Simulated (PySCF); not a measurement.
# Ge, Ge⁺, Ge²⁺, Ge³⁺: ionisation energies in x2c-TZVPPall plus 1 even-tempered diffuse shell per l

Aim: the ionisation energy of germanium from differences of total energies, at each level of theory, and how far each lands from the tabulated value where there is one.

Method: unrestricted determinants in a Gaussian basis, no spin-orbit coupling in the energies. Code: PySCF 2.14.0.

## (1) The atom as given

| Quantity | Value |
| --- | --- |
| Element | germanium (Z = 32) |
| Basis | x2c-TZVPPall with one added diffuse shell each of s, p, d type (7s6p5d1f, 57 functions) |
| Hamiltonian | scalar relativity by spin-free X2C-1e |
| State 1 | Ge: [Ar] 3d10 4s2 4p2, high-spin 3P determinant |
| State 2 | Ge⁺: [Ar] 3d10 4s2 4p1, 2P determinant |
| State 3 | Ge²⁺: [Ar] 3d10 4s2, closed-shell 1S |
| State 4 | Ge³⁺: [Ar] 3d10 4s1, 2S determinant |
| Methods | UHF, LDA, PBE, PBE0, r2SCAN, r2SCAN0, BLYP, PBEsol, B3LYP, MP2 |
| Core shells frozen in the correlated runs | valence: [Ar] 3d10; valence and next inner shell: [Ne] (for Ge) |

The outer shells:

Ge [Ar] 3d10 4s2 4p2
```
[Ar] core
3d [↑↓][↑↓][↑↓][↑↓][↑↓]
4s [↑↓]
4p [↑ ][↑ ][  ]
```

Ge+ [Ar] 3d10 4s2 4p1
```
[Ar] core
3d [↑↓][↑↓][↑↓][↑↓][↑↓]
4s [↑↓]
4p [↑ ][  ][  ]
```

Ge2+ [Ar] 3d10 4s2
```
[Ar] core
3d [↑↓][↑↓][↑↓][↑↓][↑↓]
4s [↑↓]
```

Ge3+ [Ar] 3d10 4s1
```
[Ar] core
3d [↑↓][↑↓][↑↓][↑↓][↑↓]
4s [↑ ]
```

The runs were made by one driver on top of PySCF. The scripts below sum up each run's settings (the driver also hands on starting orbitals that pick excited configurations, and frozen orbitals as a list rather than a count), and the logs come from the driver's own runs. The driver starts from symmetry-adapted Hartree-Fock orbitals, holds the occupation by maximum overlap and uses a logarithmic radial grid for functionals, so a plain start would take other cycles.

The integrals over 57 functions and the set-up took 0.38 s of CPU time.

## (2) Ge, method by method

#### UHF

File input.py:

```python
from pyscf import gto, scf, dft, mp, cc
import basis_set_exchange as bse
mol = gto.M(atom="Ge 0 0 0", charge=0, spin=2, symmetry="D2h",
            basis=gto.basis.parse(bse.get_basis("x2c-TZVPPall", elements=["Ge"], fmt="nwchem", augment_diffuse=1)),
            nucmod="G")
mf = scf.UHF(mol).sfx2c1e()
mf.irrep_nelec = {'Ag': (6, 6), 'B1g': (1, 1), 'B2g': (1, 1), 'B3g': (1, 1), 'B1u': (3, 2), 'B2u': (3, 2), 'B3u': (2, 2)}
mf.kernel()
```

Log:

```text
damping factor = 0
level_shift factor = 0
DIIS = <class 'pyscf.scf.diis.CDIIS'>
diis_start_cycle = 1
diis_space = 10
diis_damp = 0
SCF conv_tol = 1e-09
SCF conv_tol_grad = None
number electrons alpha = 17  beta = 15
cycle= 1 E= -2097.04812440275  delta_E= -0.00278  |g|= 0.018  |ddm|= 0.049
cycle= 2 E= -2097.04851125165  delta_E= -0.000387  |g|= 0.00699  |ddm|= 0.018
cycle= 3 E= -2097.0485818083  delta_E= -7.06e-05  |g|= 0.000548  |ddm|= 0.0116
cycle= 4 E= -2097.04858215694  delta_E= -3.49e-07  |g|= 0.000297  |ddm|= 0.00115
cycle= 5 E= -2097.04858219977  delta_E= -4.28e-08  |g|= 5.91e-05  |ddm|= 0.000416
cycle= 6 E= -2097.04858220747  delta_E= -7.7e-09  |g|= 8.81e-06  |ddm|= 0.000285
cycle= 7 E= -2097.0485822076  delta_E= -1.29e-10  |g|= 9.53e-07  |ddm|= 4.07e-05
converged SCF energy = -2097.0485822076  <S^2> = 2.0105697  2S+1 = 3.0070382
```

CPU time 2.3 s on a shared host, the integrals not counted.

Orbital energies by shell (radii are means over both spins):

```
shell  electrons  mean orbital energy (eV)  spread (eV)  rms radius (bohr)
 1s α          1                  -11179.4            0             0.0542
 1s β          1                  -11179.3            0             0.0542
 2s α          1                   -1454.0            0              0.227
 2s β          1                   -1454.0            0              0.227
 2p α          3                   -1266.1        0.027              0.203
 2p β          3                   -1266.0        0.108              0.203
 3s α          1                   -201.61            0              0.667
 3s β          1                   -201.46            0              0.667
 3p α          3                   -141.92        0.014              0.701
 3p β          3                   -141.68        0.386              0.701
 3d α          5                   -43.611        0.259              0.815
 3d β          5                   -43.507        0.401              0.815
 4s α          1                   -17.519            0               2.36
 4s β          1                   -13.477            0               2.36
 4p α          2                    -7.881            0               3.12
```

⟨S²⟩ = 2.011, ⟨L²⟩ = 2.03.

Spin-orbit constants on these orbitals (cm⁻¹; bare nucleus, screened nucleus, mean field): 4p 923.5, 865.8, 825.9. To first order in LS coupling the lowest level has J = 0 and lies 0.102 eV below the centre of the term.

#### LDA

input.py, as changed from the run before:

```diff
@@ -5,3 +5,3 @@
             nucmod="G")
-mf = scf.UHF(mol).sfx2c1e()
+mf = dft.UKS(mol, xc="LDA,VWN").sfx2c1e()
 mf.irrep_nelec = {'Ag': (6, 6), 'B1g': (1, 1), 'B2g': (1, 1), 'B3g': (1, 1), 'B1u': (3, 2), 'B2u': (3, 2), 'B3u': (2, 2)}
```

Log:

```text
damping factor = 0
level_shift factor = 0
DIIS = <class 'pyscf.scf.diis.CDIIS'>
diis_start_cycle = 1
diis_space = 10
diis_damp = 0
SCF conv_tol = 1e-09
SCF conv_tol_grad = None
number electrons alpha = 17  beta = 15
XC functionals = LDA,VWN
    P. A. M. Dirac.,  Math. Proc. Cambridge Philos. Soc. 26, 376 (1930)
    F. Bloch.,  Z. Phys. 57, 545 (1929)
    S. H. Vosko, L. Wilk, and M. Nusair.,  Can. J. Phys. 58, 1200 (1980)
cycle= 1 E= -2095.41386889759  delta_E= -0.012  |g|= 0.285  |ddm|= 0.279
cycle= 2 E= -2095.40632864868  delta_E= 0.00754  |g|= 0.369  |ddm|= 0.201
cycle= 3 E= -2095.42322273741  delta_E= -0.0169  |g|= 0.00997  |ddm|= 0.133
cycle= 4 E= -2095.42326126917  delta_E= -3.85e-05  |g|= 0.00016  |ddm|= 0.0153
cycle= 5 E= -2095.42326128292  delta_E= -1.38e-08  |g|= 2.51e-05  |ddm|= 0.000255
cycle= 6 E= -2095.42326128305  delta_E= -1.3e-10  |g|= 8.08e-07  |ddm|= 2.08e-05
converged SCF energy = -2095.42326128305  <S^2> = 2.0009014  2S+1 = 3.0006009
```

It used 0.45 s of CPU time after the integrals (shared host).

#### PBE

input.py, as changed from the run before:

```diff
@@ -5,3 +5,3 @@
             nucmod="G")
-mf = dft.UKS(mol, xc="LDA,VWN").sfx2c1e()
+mf = dft.UKS(mol, xc="PBE").sfx2c1e()
 mf.irrep_nelec = {'Ag': (6, 6), 'B1g': (1, 1), 'B2g': (1, 1), 'B3g': (1, 1), 'B1u': (3, 2), 'B2u': (3, 2), 'B3u': (2, 2)}
```

Log:

```text
damping factor = 0
level_shift factor = 0
DIIS = <class 'pyscf.scf.diis.CDIIS'>
diis_start_cycle = 1
diis_space = 10
diis_damp = 0
SCF conv_tol = 1e-09
SCF conv_tol_grad = None
number electrons alpha = 17  beta = 15
XC functionals = PBE
    J. P. Perdew, K. Burke, and M. Ernzerhof.,  Phys. Rev. Lett. 77, 3865 (1996)
    J. P. Perdew, K. Burke, and M. Ernzerhof.,  Phys. Rev. Lett. 78, 1396 (1997)
    J. P. Perdew, K. Burke, and M. Ernzerhof.,  Phys. Rev. Lett. 77, 3865 (1996)
    J. P. Perdew, K. Burke, and M. Ernzerhof.,  Phys. Rev. Lett. 78, 1396 (1997)
cycle= 1 E= -2098.41746153744  delta_E= -0.0104  |g|= 0.233  |ddm|= 0.228
cycle= 2 E= -2098.4123328642  delta_E= 0.00513  |g|= 0.303  |ddm|= 0.17
cycle= 3 E= -2098.42385636538  delta_E= -0.0115  |g|= 0.00664  |ddm|= 0.11
cycle= 4 E= -2098.42387368963  delta_E= -1.73e-05  |g|= 0.000179  |ddm|= 0.0101
cycle= 5 E= -2098.42387371151  delta_E= -2.19e-08  |g|= 1.91e-05  |ddm|= 0.000254
cycle= 6 E= -2098.42387371188  delta_E= -3.72e-10  |g|= 3.58e-06  |ddm|= 4.22e-05
converged SCF energy = -2098.42387371188  <S^2> = 2.0019448  2S+1 = 3.0012963
```

It used 0.75 s of CPU time after the integrals (shared host).

#### PBE0

input.py, as changed from the run before:

```diff
@@ -5,3 +5,3 @@
             nucmod="G")
-mf = dft.UKS(mol, xc="PBE").sfx2c1e()
+mf = dft.UKS(mol, xc="PBE0").sfx2c1e()
 mf.irrep_nelec = {'Ag': (6, 6), 'B1g': (1, 1), 'B2g': (1, 1), 'B3g': (1, 1), 'B1u': (3, 2), 'B2u': (3, 2), 'B3u': (2, 2)}
```

Log:

```text
damping factor = 0
level_shift factor = 0
DIIS = <class 'pyscf.scf.diis.CDIIS'>
diis_start_cycle = 1
diis_space = 10
diis_damp = 0
SCF conv_tol = 1e-09
SCF conv_tol_grad = None
number electrons alpha = 17  beta = 15
XC functionals = PBE0
    C. Adamo and V. Barone.,  J. Chem. Phys. 110, 6158 (1999)
    M. Ernzerhof and G. E. Scuseria.,  J. Chem. Phys. 110, 5029 (1999)
cycle= 1 E= -2098.45037781145  delta_E= -0.00772  |g|= 0.131  |ddm|= 0.158
cycle= 2 E= -2098.4498868662  delta_E= 0.000491  |g|= 0.141  |ddm|= 0.0952
cycle= 3 E= -2098.45233227388  delta_E= -0.00245  |g|= 0.00434  |ddm|= 0.0507
cycle= 4 E= -2098.45233606805  delta_E= -3.79e-06  |g|= 0.000438  |ddm|= 0.00402
cycle= 5 E= -2098.45233615454  delta_E= -8.65e-08  |g|= 3.4e-05  |ddm|= 0.000521
cycle= 6 E= -2098.45233615498  delta_E= -4.42e-10  |g|= 1.49e-06  |ddm|= 3.71e-05
converged SCF energy = -2098.45233615498  <S^2> = 2.0031884  2S+1 = 3.0021249
```

CPU time 0.83 s on a shared host, the integrals not counted.

#### r2SCAN

input.py, as changed from the run before:

```diff
@@ -5,3 +5,3 @@
             nucmod="G")
-mf = dft.UKS(mol, xc="PBE0").sfx2c1e()
+mf = dft.UKS(mol, xc="R2SCAN").sfx2c1e()
 mf.irrep_nelec = {'Ag': (6, 6), 'B1g': (1, 1), 'B2g': (1, 1), 'B3g': (1, 1), 'B1u': (3, 2), 'B2u': (3, 2), 'B3u': (2, 2)}
```

Log:

```text
damping factor = 0
level_shift factor = 0
DIIS = <class 'pyscf.scf.diis.CDIIS'>
diis_start_cycle = 1
diis_space = 10
diis_damp = 0
SCF conv_tol = 1e-09
SCF conv_tol_grad = None
number electrons alpha = 17  beta = 15
XC functionals = R2SCAN
    J. W. Furness, A. D. Kaplan, J. Ning, J. P. Perdew, and J. Sun.,  J. Phys. Chem. Lett. 11, 8208-8215 (2020)
    J. W. Furness, A. D. Kaplan, J. Ning, J. P. Perdew, and J. Sun.,  J. Phys. Chem. Lett. 11, 9248-9248 (2020)
    J. W. Furness, A. D. Kaplan, J. Ning, J. P. Perdew, and J. Sun.,  J. Phys. Chem. Lett. 11, 8208-8215 (2020)
    J. W. Furness, A. D. Kaplan, J. Ning, J. P. Perdew, and J. Sun.,  J. Phys. Chem. Lett. 11, 9248-9248 (2020)
cycle= 1 E= -2098.69080446492  delta_E= -0.0108  |g|= 0.155  |ddm|= 0.19
cycle= 2 E= -2098.68916132288  delta_E= 0.00164  |g|= 0.189  |ddm|= 0.115
cycle= 3 E= -2098.69367470872  delta_E= -0.00451  |g|= 0.00477  |ddm|= 0.0679
cycle= 4 E= -2098.69368074516  delta_E= -6.04e-06  |g|= 0.000692  |ddm|= 0.00545
cycle= 5 E= -2098.6936809722  delta_E= -2.27e-07  |g|= 3.84e-05  |ddm|= 0.000917
cycle= 6 E= -2098.69368097289  delta_E= -6.88e-10  |g|= 2.7e-06  |ddm|= 8.99e-05
converged SCF energy = -2098.69368097289  <S^2> = 2.004858  2S+1 = 3.003237
```

It used 1.6 s of CPU time after the integrals (shared host).

#### r2SCAN0

input.py, as changed from the run before:

```diff
@@ -5,3 +5,3 @@
             nucmod="G")
-mf = dft.UKS(mol, xc="R2SCAN").sfx2c1e()
+mf = dft.UKS(mol, xc="HYB_MGGA_XC_R2SCAN0").sfx2c1e()
 mf.irrep_nelec = {'Ag': (6, 6), 'B1g': (1, 1), 'B2g': (1, 1), 'B3g': (1, 1), 'B1u': (3, 2), 'B2u': (3, 2), 'B3u': (2, 2)}
```

Log:

```text
damping factor = 0
level_shift factor = 0
DIIS = <class 'pyscf.scf.diis.CDIIS'>
diis_start_cycle = 1
diis_space = 10
diis_damp = 0
SCF conv_tol = 1e-09
SCF conv_tol_grad = None
number electrons alpha = 17  beta = 15
XC functionals = HYB_MGGA_XC_R2SCAN0
    M. Bursch, H. Neugebauer, S. Ehlert, and S. Grimme.,  J. Chem. Phys. 156, 134105 (2022)
cycle= 1 E= -2098.66056599993  delta_E= -0.00773  |g|= 0.0913  |ddm|= 0.147
cycle= 2 E= -2098.66052516136  delta_E= 4.08e-05  |g|= 0.0921  |ddm|= 0.0683
cycle= 3 E= -2098.66157848824  delta_E= -0.00105  |g|= 0.00421  |ddm|= 0.0333
cycle= 4 E= -2098.66158342425  delta_E= -4.94e-06  |g|= 0.000665  |ddm|= 0.00359
cycle= 5 E= -2098.66158357997  delta_E= -1.56e-07  |g|= 3.25e-05  |ddm|= 0.000664
cycle= 6 E= -2098.66158358123  delta_E= -1.26e-09  |g|= 3.26e-06  |ddm|= 7.63e-05
cycle= 7 E= -2098.66158358125  delta_E= -2.05e-11  |g|= 4.23e-07  |ddm|= 1.5e-05
converged SCF energy = -2098.66158358125  <S^2> = 2.0054986  2S+1 = 3.0036635
```

CPU time 1.9 s on a shared host, the integrals not counted.

#### BLYP

input.py, as changed from the run before:

```diff
@@ -5,3 +5,3 @@
             nucmod="G")
-mf = dft.UKS(mol, xc="HYB_MGGA_XC_R2SCAN0").sfx2c1e()
+mf = dft.UKS(mol, xc="BLYP").sfx2c1e()
 mf.irrep_nelec = {'Ag': (6, 6), 'B1g': (1, 1), 'B2g': (1, 1), 'B3g': (1, 1), 'B1u': (3, 2), 'B2u': (3, 2), 'B3u': (2, 2)}
```

Log:

```text
damping factor = 0
level_shift factor = 0
DIIS = <class 'pyscf.scf.diis.CDIIS'>
diis_start_cycle = 1
diis_space = 10
diis_damp = 0
SCF conv_tol = 1e-09
SCF conv_tol_grad = None
number electrons alpha = 17  beta = 15
XC functionals = BLYP
    A. D. Becke.,  Phys. Rev. A 38, 3098 (1988)
    C. Lee, W. Yang, and R. G. Parr.,  Phys. Rev. B 37, 785 (1988)
    B. Miehlich, A. Savin, H. Stoll, and H. Preuss.,  Chem. Phys. Lett. 157, 200 (1989)
cycle= 1 E= -2098.80903934027  delta_E= -0.0111  |g|= 0.254  |ddm|= 0.261
cycle= 2 E= -2098.80283095804  delta_E= 0.00621  |g|= 0.332  |ddm|= 0.181
cycle= 3 E= -2098.81660932476  delta_E= -0.0138  |g|= 0.00762  |ddm|= 0.12
cycle= 4 E= -2098.81663651506  delta_E= -2.72e-05  |g|= 0.000156  |ddm|= 0.0129
cycle= 5 E= -2098.8166365252  delta_E= -1.01e-08  |g|= 2.75e-05  |ddm|= 0.000159
cycle= 6 E= -2098.81663652542  delta_E= -2.18e-10  |g|= 2.31e-06  |ddm|= 2.61e-05
converged SCF energy = -2098.81663652542  <S^2> = 2.0013609  2S+1 = 3.0009071
```

CPU time 0.77 s on a shared host, the integrals not counted.

#### PBEsol

input.py, as changed from the run before:

```diff
@@ -5,3 +5,3 @@
             nucmod="G")
-mf = dft.UKS(mol, xc="BLYP").sfx2c1e()
+mf = dft.UKS(mol, xc="PBEsol").sfx2c1e()
 mf.irrep_nelec = {'Ag': (6, 6), 'B1g': (1, 1), 'B2g': (1, 1), 'B3g': (1, 1), 'B1u': (3, 2), 'B2u': (3, 2), 'B3u': (2, 2)}
```

Log:

```text
damping factor = 0
level_shift factor = 0
DIIS = <class 'pyscf.scf.diis.CDIIS'>
diis_start_cycle = 1
diis_space = 10
diis_damp = 0
SCF conv_tol = 1e-09
SCF conv_tol_grad = None
number electrons alpha = 17  beta = 15
XC functionals = PBEsol
    J. P. Perdew, A. Ruzsinszky, G. I. Csonka, O. A. Vydrov, G. E. Scuseria, L. A. Constantin, X. Zhou, and K. Burke.,  Phys. Rev. Lett. 100, 136406 (2008)
    J. P. Perdew, A. Ruzsinszky, G. I. Csonka, O. A. Vydrov, G. E. Scuseria, L. A. Constantin, X. Zhou, and K. Burke.,  Phys. Rev. Lett. 100, 136406 (2008)
cycle= 1 E= -2096.84897469006  delta_E= -0.0106  |g|= 0.258  |ddm|= 0.237
cycle= 2 E= -2096.84269601313  delta_E= 0.00628  |g|= 0.335  |ddm|= 0.188
cycle= 3 E= -2096.8567597374  delta_E= -0.0141  |g|= 0.0077  |ddm|= 0.122
cycle= 4 E= -2096.8567806641  delta_E= -2.09e-05  |g|= 0.000162  |ddm|= 0.011
cycle= 5 E= -2096.85678068407  delta_E= -2e-08  |g|= 1.64e-05  |ddm|= 0.000268
cycle= 6 E= -2096.85678068433  delta_E= -2.57e-10  |g|= 2.98e-06  |ddm|= 3.38e-05
converged SCF energy = -2096.85678068433  <S^2> = 2.0017466  2S+1 = 3.0011642
```

CPU time 0.77 s on a shared host, the integrals not counted.

#### B3LYP

input.py, as changed from the run before:

```diff
@@ -5,3 +5,3 @@
             nucmod="G")
-mf = dft.UKS(mol, xc="PBEsol").sfx2c1e()
+mf = dft.UKS(mol, xc="B3LYP").sfx2c1e()
 mf.irrep_nelec = {'Ag': (6, 6), 'B1g': (1, 1), 'B2g': (1, 1), 'B3g': (1, 1), 'B1u': (3, 2), 'B2u': (3, 2), 'B3u': (2, 2)}
```

Log:

```text
damping factor = 0
level_shift factor = 0
DIIS = <class 'pyscf.scf.diis.CDIIS'>
diis_start_cycle = 1
diis_space = 10
diis_damp = 0
SCF conv_tol = 1e-09
SCF conv_tol_grad = None
number electrons alpha = 17  beta = 15
XC functionals = B3LYP
    P. J. Stephens, F. J. Devlin, C. F. Chabalowski, and M. J. Frisch.,  J. Phys. Chem. 98, 11623 (1994)
cycle= 1 E= -2098.76248221277  delta_E= -0.00925  |g|= 0.164  |ddm|= 0.201
cycle= 2 E= -2098.76134613382  delta_E= 0.00114  |g|= 0.185  |ddm|= 0.115
cycle= 3 E= -2098.76551341935  delta_E= -0.00417  |g|= 0.00533  |ddm|= 0.0658
cycle= 4 E= -2098.76552004747  delta_E= -6.63e-06  |g|= 0.000187  |ddm|= 0.00592
cycle= 5 E= -2098.76552008644  delta_E= -3.9e-08  |g|= 3.35e-05  |ddm|= 0.000421
cycle= 6 E= -2098.76552008667  delta_E= -2.25e-10  |g|= 9.34e-07  |ddm|= 2.09e-05
converged SCF energy = -2098.76552008667  <S^2> = 2.0020856  2S+1 = 3.0013901
```

It used 0.88 s of CPU time after the integrals (shared host).

## (3) Ge, continued

#### MP2 (valence)

input.py, as its differences from that of step 2:

```diff
@@ -5,4 +5,5 @@
             nucmod="G")
-mf = dft.UKS(mol, xc="B3LYP").sfx2c1e()
+mf = scf.UHF(mol).sfx2c1e()
 mf.irrep_nelec = {'Ag': (6, 6), 'B1g': (1, 1), 'B2g': (1, 1), 'B3g': (1, 1), 'B1u': (3, 2), 'B2u': (3, 2), 'B3u': (2, 2)}
 mf.kernel()
+mp.UMP2(mf, frozen=14).kernel()
```

The driver printed no log here.

CPU time 0.06 s on a shared host, the integrals not counted.

With 4 electrons correlated, the MP2 correlation energy is -0.04942 hartree (-0.00863 same spin, -0.04079 opposite spin); the SCS form gives -0.05182. Largest pairs of shells: 4s-4p -0.0296, 4s-4s -0.0151, 4p-4p -0.0048.

#### MP2 (valence and next inner shell)

input.py, as changed from the run before:

```diff
@@ -8,2 +8,2 @@
 mf.kernel()
-mp.UMP2(mf, frozen=14).kernel()
+mp.UMP2(mf, frozen=5).kernel()
```

No log was kept for this step.

It used 0.14 s of CPU time after the integrals (shared host).

With 22 electrons correlated, the MP2 correlation energy is -0.32954 hartree (-0.10708 same spin, -0.22246 opposite spin); the SCS form gives -0.30264. Largest pairs of shells: 3d-3d -0.1104, 3p-3d -0.0836, 4s-4p -0.0296, 3p-3p -0.0210, 3s-3d -0.0196.

Radial density 4πr²ρ of Ge at UHF:

```
r (bohr)  density  spin density
0.000739    0.248         0.000
 0.00124    0.616         0.000
 0.00209     1.52         0.000
 0.00352     3.64         0.000
 0.00591     8.22         0.000
 0.00995     16.8         0.000
  0.0167     29.3         0.000
  0.0281     38.9         0.002
  0.0473     35.8         0.012
  0.0796     32.4         0.033
   0.134     45.0         0.030
   0.225     33.1        -0.018
   0.379     24.2         0.041
   0.637     26.0         0.015
    1.07     7.61         0.089
    1.80     2.33         0.690
    3.03     1.02         0.613
    5.10    0.144         0.123
    8.58  0.00106         0.001
```

[end of part 1 of 4]
